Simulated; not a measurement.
# TaRu (Cmmm): further runs

Aim: see how the results for TaRu move with the level of theory and the settings. Levels: revPBE, BLYP, PBE, PBEsol+D4. Tasks: relaxation of cell and atoms, single point.

Program: an electronic-structure code. These are calculated values, not measurements. Logs are shortened: lines on timing, memory, paths and dates and some standing lists are left out, and cuts for length are marked.

## 1. The structure

It takes space group Cmmm (No. 65, orthorhombic). The conventional cell has a = 3.308 Å, b = 4.683 Å, c = 4.162 Å, α = 90.00°, β = 90.00°, γ = 90.00°. Ta (site symmetry mmm) is surrounded by 4 Ru at 2.66 Å and 4 Ta at 2.87 Å. Ru (site symmetry mmm) is surrounded by 4 Ta at 2.66 Å and 4 Ru at 2.87 Å.

The cell comes from a database or a generator and needn't be the stable form of this composition.

## 2. Relaxation of cell and atoms, revPBE

Input file input.yaml:

```yaml
crystal:
  lattice:
    - [1.654122, -2.341613, 0.0]
    - [1.654122, 2.341613, 0.0]
    - [0.0, 0.0, 4.162423]
  atoms:
    - { symbol: Ta, position: [0.5, 0.5, 0.5] }
    - { symbol: Ru, position: [0.0, 0.0, 0.0] }
hamiltonian:
  xc: revpbe
  pseudopotentials: { kind: paw }
kpoints:
  mp_grid: { grid: [10, 10, 7] }
scf:
  occupations: { method: fermi_dirac, width: 0.05 }
output:
  forces: true
  stress: true
  eigenvalues: true
relax:
  f_tol: 0.01
  max_steps: 40
  cell: { stress_tol: 0.05 }
```

Potentials or basis: built-in PAW.

On the command line:

```console
$ dft run input.yaml --threads 2 --pin off --max-ram 5632MiB --backend cpu --events-out ev --progress --plain --runs-dir out
```

Log:

```text
Warning: RAYON_NUM_THREADS=2 ignored (pool sized by the plan → 2); use --threads N
Engine: dft, aarch64-unknown-linux-gnu
Pseudopotentials: kind: paw
Pseudopotential: Ta, paw, valence charge 13, recommended cutoff 420 eV (normal), Ta.paw
Pseudopotential: Ru, paw, valence charge 16, recommended cutoff 420 eV (normal), Ru.paw
Functional definition: revPBE
  parameter kappa = 1.245
  parameter beta = 0.06672455060314922
  exchange = pbe_x(kappa = kappa, mu = beta*pi^2/3)
  correlation = pbe_c(beta = beta)
Crystal: 2 atoms, lattice volume = 32.245 Å³
Basis set: ecut = 420 eV, 627 PW (Γ), exchange–correlation on 40×40×60 points (8 copies of the dense FFT grid, shifted against one another)
Bands: 19, of which v1, the nominal top of the filled ones, is band 15 counted from 1 (14 counted from 0)
Symmetry: 8 space group operations
Space group: Cmmm (ITA 65), of the structure as read, at distance tolerance 3.2e-5 Å
k-points: 124 of 700
Non-local potential: Ta, projectors of the file, l = 0: 3, l = 1: 2, l = 2: 2, l = 3: 1
Non-local potential: Ru, projectors of the file, l = 0: 3, l = 1: 2, l = 2: 2, l = 3: 1
PAW form: soft (Blöchl's): semilocal exchange-correlation on the pseudo side does not see the compensation charge
PAW frozen core: Ta, regenerated for the run's functional, and the local potential with it (the file was generated under x = pbe(κ = 0.804, μ = 0.2195149727645171), c = pbe(β = 0.06672455060314922))
PAW frozen core: Ru, regenerated for the run's functional, and the local potential with it (the file was generated under x = pbe(κ = 0.804, μ = 0.2195149727645171), c = pbe(β = 0.06672455060314922))
PAW one-centre angular grid: Ta, 590 points (default); XC on 64 Gauss nodes
PAW one-centre angular grid: Ru, 590 points (default); XC on 64 Gauss nodes
Initial density: superposition of atomic densities (neutral atoms: chi_scale 0, normalization atom), corrected by the library's trained network
Initial wavefunctions: pseudopotential atomic-orbital guess
Functional: x = revpbe(κ = 1.245, μ = 0.2195149727645171), c = pbe(β = 0.06672455060314922)
SCF iter   1: F=—  HF=-15825.329236 eV  |F-HF|=—  |Δ(HF+E_count)|=         —  Δρ=6.59e-3  dr2=1.66e-2  ethr=1.77e-3  ⟨swp⟩=5.6  Hψ=10055  notcnv=0
preconditioner: auto → none  [metal: Δε(μ)=0.008 eV  Ē_g=5.459 eV  σ=0.050 eV  W_gap=0.04  n_scr=6 (ndim 8)  ℏωp=23.6 eV  f_vac=0.000  D(μ)=2.36/eV (n_scr^D=22)  sad-step TF]
SCF iter   2: F=—  HF=-15825.329089 eV  |F-HF|=—  |Δ(HF+E_count)|=   1.48e-4  Δρ=4.30e-3  dr2=1.10e-2  ethr=5.73e-5  ⟨swp⟩=2.0  Hψ=3995  notcnv=0
SCF iter   3: F=—  HF=-15825.327904 eV  |F-HF|=—  |Δ(HF+E_count)|=   1.18e-3  Δρ=7.51e-4  dr2=8.55e-5  ethr=3.79e-5  ⟨swp⟩=1.1  Hψ=2369  notcnv=0
SCF iter   4: F=—  HF=-15825.327891 eV  |F-HF|=—  |Δ(HF+E_count)|=   1.27e-5  Δρ=1.85e-4  dr2=1.90e-5  ethr=2.95e-7  ⟨swp⟩=2.0  Hψ=3707  notcnv=0
SCF iter   5: F=—  HF=-15825.327890 eV  |F-HF|=—  |Δ(HF+E_count)|=   1.48e-6  Δρ=2.82e-5  dr2=2.33e-7  ethr=6.55e-8  ⟨swp⟩=1.4  Hψ=2625  notcnv=0
SCF iter   6: F=-15825.327890 eV  HF=-15825.327890 eV  |F-HF|=2.11e-9  |Δ(HF+E_count)|=   5.70e-8  Δρ=6.95e-6  dr2=6.54e-9  ethr=3.45e-10  ⟨swp⟩=5.6  Hψ=9757  notcnv=0
SCF 1 converged in 6 iterations: F = -15825.327890 eV  dr2 = 6.54e-9
relax step   1: F+E_penalty+E_count = -15825.32788981 eV  Δ(F+E_penalty+E_count) = +0.000e0 eV  max|allowed force component| = 4.160e-30 eV/Å  Δτ_max = 0.0000 Å  P = +2.077 GPa  Ω = 32.245 Å³  (6 SCF iters, dr2 threshold 1.00e-7 eV, accepted)
[... 23 lines left out ...]
relax step  14: F+E_penalty+E_count = -15825.69659834 eV  Δ(F+E_penalty+E_count) = -2.400e-2 eV  max|allowed force component| = 1.775e-30 eV/Å  Δτ_max = 0.0000 Å  P = +0.047 GPa  Ω = 32.345 Å³  energy of the carried Pulay correction = -1.548e-4 eV  (6 SCF iters, dr2 threshold 2.00e-7 eV, accepted)
[... 10 lines left out ...]
relax step  17: F+E_penalty+E_count = -15825.70099308 eV  Δ(F+E_penalty+E_count) = -9.285e-6 eV  max|allowed force component| = 8.086e-30 eV/Å  Δτ_max = 0.0000 Å  P = +0.001 GPa  Ω = 32.345 Å³  energy of the carried Pulay correction = -1.600e-4 eV  (6 SCF iters, dr2 threshold 2.90e-8 eV, accepted)
[... 9 lines left out ...]
relax step  18: F+E_penalty+E_count = -15825.70124765 eV  Δ(F+E_penalty+E_count) = -2.546e-4 eV  max|allowed force component| = 1.775e-30 eV/Å  Δτ_max = 0.0000 Å  P = +0.006 GPa  Ω = 32.345 Å³  stress off target by 2.60e-2 GPa  SCF on the basis re-selected at this cell (its energy is not comparable with the rows above)  (6 SCF iters)
basis re-selected at this cell: Δ(F+E_penalty+E_count) = -2.546e-4 eV, ΔP = +0.005 GPa vs the last step (what re-selecting the basis moved, of the pressure what is left beyond the Pulay correction that the steps carried, after the strain that the cell walked since its last selection, with what the two solves' SCF thresholds leave and, on support functions, any second-order correction that the steps lacked; it is no measure of the basis error at this ecutwfc). This SCF's stress stands 2.60e-2 GPa from its target on what of the cell is left free (relax.cell.stress_tol is 5.00e-2 GPa) and its largest allowed force component is 1.77e-30 eV/Å (relax.f_tol is 1.00e-2 eV/Å): within both
SCF converged after 6 iterations
Free energy (F): -15825.701248 eV
Harris-Foulkes:  -15825.701248 eV  (|F-HF|=0.00e0)
Internal energy: -15825.687758 eV  (E = F + TS)
E sigma→0 (E₀):  -15825.694503 eV
Entropy (-TS):   -0.013489 eV (-6.745 meV/atom)
Fermi energy:    20.888141 eV
--- Per-component energies (eV) ---
  E_band       = -185.128519
  E_kinetic    = 879.046822
  E_local      = -1960.740252  (includes V_loc(G=0)·N_el)
  E_nonlocal   = 355.765424
  E_hartree    = 658.555920
  E_xc         = -409.239164
  E_vxc        = -442.943206  (∫ρ·V_xc dr)
  E_paw        = -11870.966193  (= ΣΔE_a)
  E_vpaw       = -333.369123  (= ΣTr[D̂ρ^β])
  E_aug_tail   = -0.000025  (compensation charges beyond the density's cutoff)
  E_ewald      = -3478.018932
  E_core_change = -0.091359  (= ΣΔE_core)
  E_smearing   = -0.013489  (= −TS)
  E_closure    = 0.000000  (closes the sum)
  Σ components = -15825.701248   (vs F -15825.701248, Δ=0.00e0)
--- Forces (eV/Å), atoms counted from 1 ---
  atom   1  Ta     0.00000000    -0.00000000     0.00000000
  atom   2  Ru    -0.00000000     0.00000000     0.00000000
  max |Σ_I F_I| component: 2.76e-30 eV/Å
--- Stress (GPa, compression-positive) ---
        0.026031       0.000000      -0.000000
        0.000000      -0.000132      -0.000000
       -0.000000      -0.000000      -0.008815
  P = ⅓ Tr σ = 0.0057 GPa (0.057 kbar)
--- Band table (eV; the first three rows and the last of 124) ---
  k-point 0: bands = ["-51.9495", "-47.5711", "-21.9268", "-21.9155", "-21.9154", "-13.9941", "-13.8414", "-13.8413", "12.4025", "15.2756", "15.5094", "18.6491", "18.6516", "19.5612", "21.2613", "22.7241", "25.1367", "25.2357", "25.2387"]
  k-point 1: bands = ["-51.9487", "-47.5711", "-21.9315", "-21.9138", "-21.9136", "-14.0253", "-13.8433", "-13.8432", "12.7741", "15.5152", "15.6956", "18.7164", "18.7186", "19.6576", "20.8363", "22.6175", "24.3491", "24.3512", "24.9352"]
  k-point 2: bands = ["-51.9470", "-47.5709", "-21.9422", "-21.9099", "-21.9098", "-14.0949", "-13.8476", "-13.8475", "13.7929", "16.0492", "16.2309", "18.9186", "18.9200", "19.8146", "19.8989", "22.0283", "22.9290", "22.9299", "24.4670"]
  k-point 123: bands = ["-51.9231", "-47.5287", "-22.0458", "-22.0458", "-21.9231", "-14.2294", "-14.2293", "-14.0633", "16.9958", "17.4326", "17.4333", "17.5466", "18.7196", "18.7213", "20.7691", "21.2814", "24.4296", "26.0133", "28.6065"]
--- Relaxed structure (16 steps of the walk, 15 accepted, 2 SCFs on fresh bases) ---
  F+E_penalty+E_count = -15825.70124765 eV   max|allowed force component| = 1.775e-30 eV/Å   (the final SCF, on the basis selected at the relaxed cell)
  cell:  # Å, volume = 32.3452 Å³
    - [2.1645354215605024, -2.164981742742294, -5.924676661992208e-33]
    - [2.1645354215605024, 2.164981742742294, -1.3292502095938948e-32]
    - [-2.4178998543373487e-32, -6.548478772163653e-33, 3.4511311084927296]
  atoms:
    - { symbol: Ta, position: [0.5, 0.5, 0.5] }
    - { symbol: Ru, position: [-7.972803592636005e-36, 5.100238843721791e-35, 3.2944368572595385e-83] }
```

Wall time 43 s (2 threads of Arm Neoverse V1, shared host); peak memory 0.37 GiB.

What came out:

```yaml
Free_energy: -15825.7012 eV
Relaxed_volume: 16.17 Å³/atom
Relaxed_cell: a = 3.061 Å, b = 3.061 Å, c = 3.451 Å, α = 90.00°, β = 90.00°, γ = 90.01°
Space_group_after_relaxing_to_0.05_Å: P4/mmm (No. 123)
Energy_gained_by_relaxing: 186.7 meV/atom
Ionic_steps: 17
Pressure_after_relaxing: 0.0 GPa
Band_gap_on_the_k_mesh: none (metal or under the smearing width)
```

Step by step:
```tsv
step	energy change (eV)	largest force (eV/Å)	volume (Å³)
1	0.0000	0.0000	32.24
2	-0.0041	0.0000	32.48
3	-0.0057	0.0000	32.54
4	-0.0090	0.0000	32.58
5	-0.0234	0.0000	32.65
6	-0.0679	0.0000	32.57
7	-0.1538	0.0000	32.32
8	-0.2443	0.0000	32.11
9	-0.2830	0.0000	31.86
10	-0.2851	0.0000	32.04
11	-0.2851	0.0000	32.06
12	-0.3447	0.0000	32.06
13	-0.3687	0.0000	32.34
14	-0.3724	0.0000	32.21
15	-0.3731	0.0000	32.36
16	-0.3731	0.0000	32.35
17	-0.3734	0.0000	32.35
```

Final structure:
```
Ta Ru
1.0
     2.16454   -2.16498    0.00000
     2.16454    2.16498    0.00000
     0.00000    0.00000    3.45113
Ta Ru
1 1
Direct
  0.50000 0.50000 0.50000
  0.00000 0.00000 0.00000
```

Levels at points of the mesh, in eV from the Fermi level:
```tsv
k point	band 10	band 11	band 12	band 13	band 14	band 15	band 16	band 17	band 18	band 19
(0.00, 0.00, 0.00)	-5.61	-5.38	-2.24	-2.24	-1.33	0.37	1.84	4.25	4.35	4.35
(0.00, -0.50, 0.00)	-4.20	-3.34	-2.52	-1.89	-1.87	-1.10	-0.71	0.58	1.74	2.43
(-0.50, -0.50, 0.00)	-5.63	-4.42	-4.42	0.36	1.26	1.40	1.40	3.05	4.53	4.53
```

Caveat: the plane-wave basis is chosen anew once the cell has moved, so the energies of steps on either side of that aren't comparable; the PAW data sets come from PBE, with cores solved anew for the run's functional, which leaves a small shift of forces and pressure.

## 3. Relaxation of cell and atoms, BLYP

Changes to input.yaml since step 2:

```diff
@@ -9,3 +9,3 @@
 hamiltonian:
-  xc: revpbe
+  xc: blyp
   pseudopotentials: { kind: paw }
```

Potentials or basis: built-in PAW.

On the command line:

```console
$ dft run input.yaml --threads 2 --pin off --max-ram 5632MiB --backend cpu --events-out ev --progress --plain --runs-dir out
```

Run time: 49 s. Hardware: 2 threads of Arm Neoverse V1, shared host; peak memory 0.37 GiB.

The run converged. Its results:

```yaml
Free_energy: -15849.2001 eV
Relaxed_volume: 16.59 Å³/atom
Relaxed_cell: a = 3.079 Å, b = 3.079 Å, c = 3.499 Å, α = 90.00°, β = 90.00°, γ = 90.00°
Space_group_after_relaxing_to_0.05_Å: P4/mmm (No. 123)
Energy_gained_by_relaxing: 181.9 meV/atom
Ionic_steps: 19
Pressure_after_relaxing: 0.0 GPa
Band_gap_on_the_k_mesh: none (metal or under the smearing width)
```

The path:
| step | energy change (eV) | largest force (eV/Å) | volume (Å³) |
| --- | --- | --- | --- |
| 1 | 0.0000 | 0.0000 | 32.24 |
| 2 | -0.0348 | 0.0000 | 33.45 |
| 3 | -0.0449 | 0.0000 | 33.56 |
| 4 | -0.0576 | 0.0000 | 33.60 |
| 5 | -0.0722 | 0.0000 | 33.61 |
| 6 | -0.1283 | 0.0000 | 33.42 |
| 7 | -0.2108 | 0.0000 | 33.09 |
| 8 | -0.2509 | 0.0000 | 33.36 |
| 9 | -0.2636 | 0.0000 | 33.09 |
| 10 | -0.2658 | 0.0000 | 32.90 |
| 11 | -0.2658 | 0.0000 | 32.90 |
| 12 | -0.3270 | 0.0000 | 32.90 |
| 13 | -0.3570 | 0.0000 | 33.13 |
| 14 | -0.3620 | 0.0000 | 32.99 |
| 15 | -0.3636 | 0.0000 | 33.18 |
| 16 | -0.3636 | 0.0000 | 33.18 |
| 17 | -0.3639 | 0.0000 | 33.18 |
| 18 | -0.3639 | 0.0000 | 33.18 |
| 19 | -0.3639 | 0.0000 | 33.18 |

Final structure:
```
Ta Ru
1.0
     2.17721   -2.17738    0.00000
     2.17721    2.17738    0.00000
     0.00000    0.00000    3.49949
Ta Ru
1 1
Direct
  0.50000 0.50000 0.50000
  0.00000 0.00000 0.00000
```

Levels at points of the mesh, in eV from the Fermi level:
```csv
k point,band 12,band 13,band 14,band 15,band 16,band 17
"(0.00, 0.00, 0.00)",-2.18,-2.18,-1.25,0.29,1.76,4.01
"(0.00, -0.50, 0.00)",-2.43,-1.78,-1.75,-1.05,-0.74,0.57
"(-0.50, -0.50, 0.00)",-4.29,0.39,1.23,1.64,1.64,2.97
```

Caveat: the plane-wave basis is chosen anew once the cell has moved, so the energies of steps on either side of that aren't comparable; the PAW data sets come from PBE, with cores solved anew for the run's functional, which leaves a small shift of forces and pressure.

## 4. Single point, PBE

Changes to input.yaml since step 3:

```diff
@@ -9,3 +9,3 @@
 hamiltonian:
-  xc: blyp
+  xc: pbe
   pseudopotentials: { kind: paw }
@@ -14,3 +14,3 @@
 scf:
-  occupations: { method: fermi_dirac, width: 0.05 }
+  occupations: { method: gaussian, width: 0.012 }
 output:
@@ -19,5 +19 @@
   eigenvalues: true
-relax:
-  f_tol: 0.01
-  max_steps: 40
-  cell: { stress_tol: 0.05 }
```

On the command line:

```console
$ dft run input.yaml --threads 2 --pin off --max-ram 5632MiB --backend cpu --events-out ev --progress --plain --runs-dir out
```

Run time: 2.1 s. Hardware: 2 threads of Arm Neoverse V1, shared host; peak memory 0.35 GiB.

Results (log left out):

- Free energy: -15811.1889 eV
- Pressure: -0.8 GPa
- Band gap on the k mesh: none (metal or under the smearing width)

Stress tensor (GPa, compression positive):
```
 0.20  0.00  0.00
 0.00 -2.59  0.00
 0.00  0.00  0.12
```

Levels at points of the mesh, in eV from the Fermi level:
| k point | band 11 | band 12 | band 13 | band 14 | band 15 | band 16 | band 17 | band 18 | band 19 |
| --- | --- | --- | --- | --- | --- | --- | --- | --- | --- |
| (0.00, 0.00, 0.00) | -3.63 | -2.67 | -1.61 | -0.34 | -0.31 | 0.98 | 2.47 | 3.54 | 3.73 |
| (0.00, -0.50, 0.00) | -3.06 | -2.64 | -1.87 | -1.50 | -0.76 | 0.01 | 2.86 | 3.44 | 3.93 |
| (-0.50, -0.50, 0.00) | -5.08 | -4.10 | 0.53 | 1.09 | 1.87 | 3.07 | 4.03 | 5.24 | 6.53 |

Spin-orbit coupling is left out, which matters for the levels of Ta.

## 5. Relaxation of cell and atoms, PBEsol+D4

Changes to input.yaml since step 4:

```diff
@@ -9,4 +9,5 @@
 hamiltonian:
-  xc: pbe
+  xc: pbesol
   pseudopotentials: { kind: paw }
+  dispersion: d4
 kpoints:
@@ -14,3 +15,3 @@
 scf:
-  occupations: { method: gaussian, width: 0.012 }
+  occupations: { method: fermi_dirac, width: 0.05 }
 output:
@@ -19 +20,9 @@
   eigenvalues: true
+  write_density: true
+  write_potential: true
+  elf: true
+  volumetric_format: npy
+relax:
+  f_tol: 0.01
+  max_steps: 40
+  cell: { stress_tol: 0.05 }
```

On the command line:

```console
$ dft run input.yaml --threads 2 --pin off --max-ram 5632MiB --backend cpu --events-out ev --progress --plain --runs-dir out
```

It took 36 s on 2 threads of Arm Neoverse V2, shared host; peak memory 0.38 GiB.

Results (log left out):

```
Free energy                            : -15624.0896 eV
Relaxed volume                         : 15.36 Å³/atom
Relaxed cell                           : a = 3.006 Å, b = 3.006 Å, c = 3.399 Å, α = 90.00°, β = 90.00°, γ = 90.01°
Space group after relaxing (to 0.05 Å) : P4/mmm (No. 123)
Energy gained by relaxing              : 211.7 meV/atom
Ionic steps                            : 18
Pressure after relaxing                : 0.0 GPa
Band gap on the k mesh                 : none (metal or under the smearing width)
```

Step by step:
```csv
step,energy change (eV),largest force (eV/Å),volume (Å³)
1,0.0000,0.0000,32.24
2,-0.0543,0.0000,30.92
3,-0.0551,0.0000,30.77
4,-0.0552,0.0000,30.78
5,-0.0619,0.0000,31.00
6,-0.0959,0.0000,31.01
7,-0.1740,0.0000,30.83
8,-0.2845,0.0000,30.62
9,-0.3490,0.0000,30.36
10,-0.3551,0.0000,30.50
11,-0.3551,0.0000,30.50
12,-0.3551,0.0000,30.50
13,-0.4049,0.0000,30.50
14,-0.4214,0.0000,30.66
15,-0.4232,0.0000,30.70
16,-0.4232,0.0000,30.73
17,-0.4232,0.0000,30.72
18,-0.4233,0.0000,30.72
```

Final structure:
```
CELL_PARAMETERS angstrom
2.12549 -2.12589 0.00000
2.12549 2.12589 0.00000
0.00000 0.00000 3.39935
ATOMIC_POSITIONS crystal
Ta 0.50000 0.50000 0.50000
Ru 0.00000 0.00000 0.00000
```

Levels at points of the mesh, in eV from the Fermi level:
```csv
k point,band 12,band 13,band 14,band 15,band 16,band 17
"(0.00, 0.00, 0.00)",-2.39,-2.38,-1.36,0.35,1.97,4.57
"(0.00, -0.50, 0.00)",-2.65,-2.11,-1.95,-1.15,-0.80,0.57
"(-0.50, -0.50, 0.00)",-4.75,0.44,1.40,1.61,1.61,3.31
```

Caveat: the plane-wave basis is chosen anew once the cell has moved, so the energies of steps on either side of that aren't comparable; pairwise dispersion overbinds metals, which lowers pressure and volume; the PAW data sets come from PBE, with cores solved anew for the run's functional, which leaves a small shift of forces and pressure. Spin-orbit coupling is left out, which matters for the levels of Ta.

## 6. Summary

```tsv
task	level	cell	smearing	gap on the mesh (eV)	pressure (GPa)	relaxed volume (Å³/atom)
relaxation of cell and atoms	revPBE	relaxed	fermi-dirac 0.05 eV	none	0.0	16.17
relaxation of cell and atoms	BLYP	relaxed	fermi-dirac 0.05 eV	none	0.0	16.59
single point	PBE	as given	gaussian 0.012 eV	none	-0.8	-
relaxation of cell and atoms	PBEsol+D4	relaxed	fermi-dirac 0.05 eV	none	0.0	15.36
```

Alike in all rows: potentials or basis built-in PAW; no spin polarisation; k mesh 10 × 10 × 7; cutoff (eV) 420.

Caveats: the plane-wave basis is chosen anew once the cell has moved, so the energies of steps on either side of that aren't comparable (some runs); the PAW data sets come from PBE, with cores solved anew for the run's functional, which leaves a small shift of forces and pressure (some runs); pairwise dispersion overbinds metals, which lowers pressure and volume (some runs).

Absolute energies hang on the potentials; compare differences alone.
